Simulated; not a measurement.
# Te: guest atoms put in, part 2 of 2

The task, for Te: put K on empty sites and find the uptake energy and the swelling.

DFT PBE+D3(BJ), scalar-relativistic, plane waves, PAW. The steps go on from the part before.

### 6 Full relaxation

input.yaml

```yaml
crystal:
  lattice:
    - [6.3017645037, 0.0, 0.0]
    - [0.0, 4.4404307207, 0.5019783431]
    - [0.0, 1.0023786177, 10.9743186417]
  atoms:
    - { symbol: Te, position: [0.2505575804, 0.5747117758, 0.7773840522] }
    - { symbol: Te, position: [0.7494424196, 0.5747117758, 0.7773840522] }
    - { symbol: Te, position: [0.2597884709, 0.3740557679, 0.1792924339] }
    - { symbol: Te, position: [0.7402115291, 0.3740557679, 0.1792924339] }
    - { symbol: Te, position: [0.2503834705, 0.9823690402, -0.0335921189] }
    - { symbol: Te, position: [0.7496165295, 0.9823690402, -0.0335921189] }
    - { symbol: Te, position: [0.2598643918, 0.1803969146, 0.5642582942] }
    - { symbol: Te, position: [0.7401356082, 0.1803969146, 0.5642582942] }
    - { symbol: K, position: [0.0, -0.2230669969, 0.3719813438] }
basis:
  ecutwfc: 420
kpoints:
  mp_grid: { grid: [6, 8, 4] }
hamiltonian:
  xc: pbe
  dispersion: d3bj
scf:
  occupations: { method: gaussian, width: 0.1 }
output:
  forces: true
  stress: true
  eigenvalues: true
relax:
  adjacent_minimum: "off"
  f_tol: 0.025
  max_steps: 70
  cell: { stress_tol: 0.12 }
```

Launch:

```sh
> dft run input.yaml --threads 2 --pin off --max-ram 5120MiB --backend cpu --events-out ev --progress --plain --runs-dir out
```

The log of the run:

```text
Warning: RAYON_NUM_THREADS=2 ignored (pool sized by the plan → 2); use --threads N
Engine: dft, aarch64-unknown-linux-gnu
Pseudopotentials: kind: paw
Pseudopotential: Te, paw, valence charge 16, recommended cutoff 420 eV (normal), Te.paw
Pseudopotential: K, paw, valence charge 9, recommended cutoff 420 eV (normal), K.paw
Functional definition: PBE
  parameter kappa = 0.804
  parameter beta = 0.06672455060314922
  exchange = pbe_x(kappa = kappa, mu = beta*pi^2/3)
  correlation = pbe_c(beta = beta)
Crystal: 9 atoms, lattice volume = 303.919 Å³
Basis set: ecut = 420 eV, 5967 PW (Γ), exchange–correlation on 90×60×150 points (8 copies of the dense FFT grid, shifted against one another)
Bands: 83, of which v1, the nominal top of the filled ones, is band 69 counted from 1 (68 counted from 0)
Symmetry: 2 space group operations
Space group: Pm (ITA 6), of the structure as read, at distance tolerance 6.7e-5 Å
k-points: 72 of 192 (time reversal used)
Non-local potential: Te, projectors of the file, l = 0: 2, l = 1: 2, l = 2: 2, l = 3: 2
Non-local potential: K, projectors of the file, l = 0: 3, l = 1: 2, l = 2: 2
PAW form: soft (Blöchl's): semilocal exchange-correlation on the pseudo side does not see the compensation charge
PAW one-centre angular grid: Te, 590 points (default); XC on 64 Gauss nodes
PAW one-centre angular grid: K, 110 points (default); XC on 64 Gauss nodes
Initial density: superposition of atomic densities (neutral atoms: chi_scale 0, normalization atom), corrected by the library's trained network
Initial wavefunctions: pseudopotential atomic-orbital guess
Functional: x = pbe(κ = 0.804, μ = 0.2195149727645171), c = pbe(β = 0.06672455060314922)
SCF iter   1: F=—  HF=-57381.764775 eV  |F-HF|=—  |Δ(HF+E_count)|=         —  Δρ=1.63e-3  dr2=4.68e-2  ethr=1.77e-3  ⟨swp⟩=9.6  Hψ=26002  notcnv=0  defer=64
preconditioner: auto → LDOS  [metal: Δε(μ)=0.019 eV  Ē_g=9.493 eV  σ=0.100 eV  W_gap=0.10  n_scr=68 (ndim 8)  ℏωp=15.8 eV  f_vac=0.061  D(μ)=5.14/eV (n_scr^D=32)  β→1.0]
SCF iter   2: F=—  HF=-57381.756973 eV  |F-HF|=—  |Δ(HF+E_count)|=   7.80e-3  Δρ=1.03e-3  dr2=8.10e-3  ethr=3.41e-5  ⟨swp⟩=3.1  Hψ=13392  notcnv=0  defer=188
SCF iter   3: F=—  HF=-57381.755553 eV  |F-HF|=—  |Δ(HF+E_count)|=   1.42e-3  Δρ=4.29e-4  dr2=9.12e-4  ethr=5.91e-6  ⟨swp⟩=2.0  Hψ=10381  notcnv=0  defer=188
SCF iter   4: F=—  HF=-57381.755346 eV  |F-HF|=—  |Δ(HF+E_count)|=   2.07e-4  Δρ=7.31e-5  dr2=1.91e-5  ethr=6.66e-7  ⟨swp⟩=2.0  Hψ=10379  notcnv=0  defer=188
SCF iter   5: F=—  HF=-57381.755370 eV  |F-HF|=—  |Δ(HF+E_count)|=   2.42e-5  Δρ=2.40e-5  dr2=2.25e-6  ethr=1.39e-8  ⟨swp⟩=2.0  Hψ=10403  notcnv=0  defer=188
SCF iter   6: F=—  HF=-57381.755371 eV  |F-HF|=—  |Δ(HF+E_count)|=   1.15e-6  Δρ=1.05e-5  dr2=5.21e-7  ethr=1.64e-9  ⟨swp⟩=2.0  Hψ=10297  notcnv=0  defer=188
SCF iter   7: F=-57381.755371 eV  HF=-57381.755371 eV  |F-HF|=1.13e-8  |Δ(HF+E_count)|=   5.69e-8  Δρ=2.17e-6  dr2=2.65e-8  ethr=7.30e-11  ⟨swp⟩=10.5  Hψ=32220  notcnv=0
SCF 1 converged in 7 iterations: F = -57381.755371 eV  dr2 = 2.65e-8
relax step   1: F+E_penalty+E_count = -57381.75537125 eV  Δ(F+E_penalty+E_count) = +0.000e0 eV  max|allowed force component| = 5.813e-2 eV/Å  Δτ_max = 0.0000 Å  P = +0.068 GPa  Ω = 303.919 Å³  (7 SCF iters, dr2 threshold 1.00e-7 eV, accepted)
[... 12 lines left out ...]
relax step   2: F+E_penalty+E_count = -57381.77150050 eV  Δ(F+E_penalty+E_count) = -1.613e-2 eV  max|allowed force component| = 1.093e-1 eV/Å  Δτ_max = 0.0193 Å  P = -0.082 GPa  Ω = 304.729 Å³  energy of the carried Pulay correction = -1.131e-4 eV  (5 SCF iters, dr2 threshold 9.00e-7 eV, accepted)
[... 22 lines left out ...]
relax step   4: F+E_penalty+E_count = -57381.81667278 eV  Δ(F+E_penalty+E_count) = -2.182e-2 eV  max|allowed force component| = 8.065e-2 eV/Å  Δτ_max = 0.0590 Å  P = +0.054 GPa  Ω = 306.425 Å³  energy of the carried Pulay correction = -3.485e-4 eV  (6 SCF iters, dr2 threshold 7.60e-7 eV, accepted)
[... 8 lines left out ...]
```

It took 8.7 min on 2 threads of Arm Neoverse V1, shared host.

The steps of the relaxation:

```
step  energy from step 1 (eV/cell)  largest force component (eV/Å)  pressure (GPa)  volume (Å³)
   1                        0.0000                          0.0581            0.07       303.92
   2                       -0.0161                          0.1093           -0.08       304.73
   3                       -0.0395                          0.0826           -0.07       305.33
   4                       -0.0613                          0.0807            0.05       306.42
```

Step 1 is the start. Time ran out after 4 steps; the run had not converged.

| input's cell | before | last step | change |
| --- | --- | --- | --- |
| a (Å) | 6.302 | 6.282 | -0.3 % |
| b (Å) | 4.469 | 4.158 | -7.0 % |
| c (Å) | 11.020 | 11.916 | +8.1 % |
| α (°) | 78.33 | 79.94 | +1.61° |
| volume (Å³/atom) | 33.77 | 34.05 | +0.8 % |

The largest move, 0.08 Å, apart from the change of the cell, is shared by several atoms, Te8 among them.

### 7 Comparison

Reference energies from separate runs at this level: K metal -1537.902 eV an atom. All energies are at zero smearing, without zero-point or thermal terms. Rows of cases run before this session are included.

```csv
case,formula,energy (eV/cell),energy per guest taken up (eV),mean voltage (V),ΔV (%),Δ of the computed cell's vectors (%),space group,gap (eV)
2 K put on empty site 1 in one host cell,KTe2,-31000.2964,-1.50,1.50,+71.0,+12.8 +22.6 +23.8,Pmma,0
```

Surroundings of the first guest after relaxing: case 1, 8 host atoms (Te) from 3.55 Å.

### 8 Results

This closing draws on all 2 parts. Changes of volume or cell count from the first structure of part 1.

| quantity | value |
| --- | --- |
| 2 K put on empty site 1 in one host cell | -1.50 eV (1.50 V), volume +71.0 %, gap 0 eV |
| 1 K put on empty site 1 in a repeat of 2 host cells | last run: relaxation, timeout |

**Reading.** Uptake of K from K metal is favourable, by 1.50 eV at best (1.50 V), with the volume changing by +71.0 %. Where host atoms shift by more than 1 Å or the volume changes by a third, the framework has rearranged and the figure no longer describes a step within one framework. No energy is quoted for cases whose relaxation was not finished. Spin-orbit coupling is left out for Te.
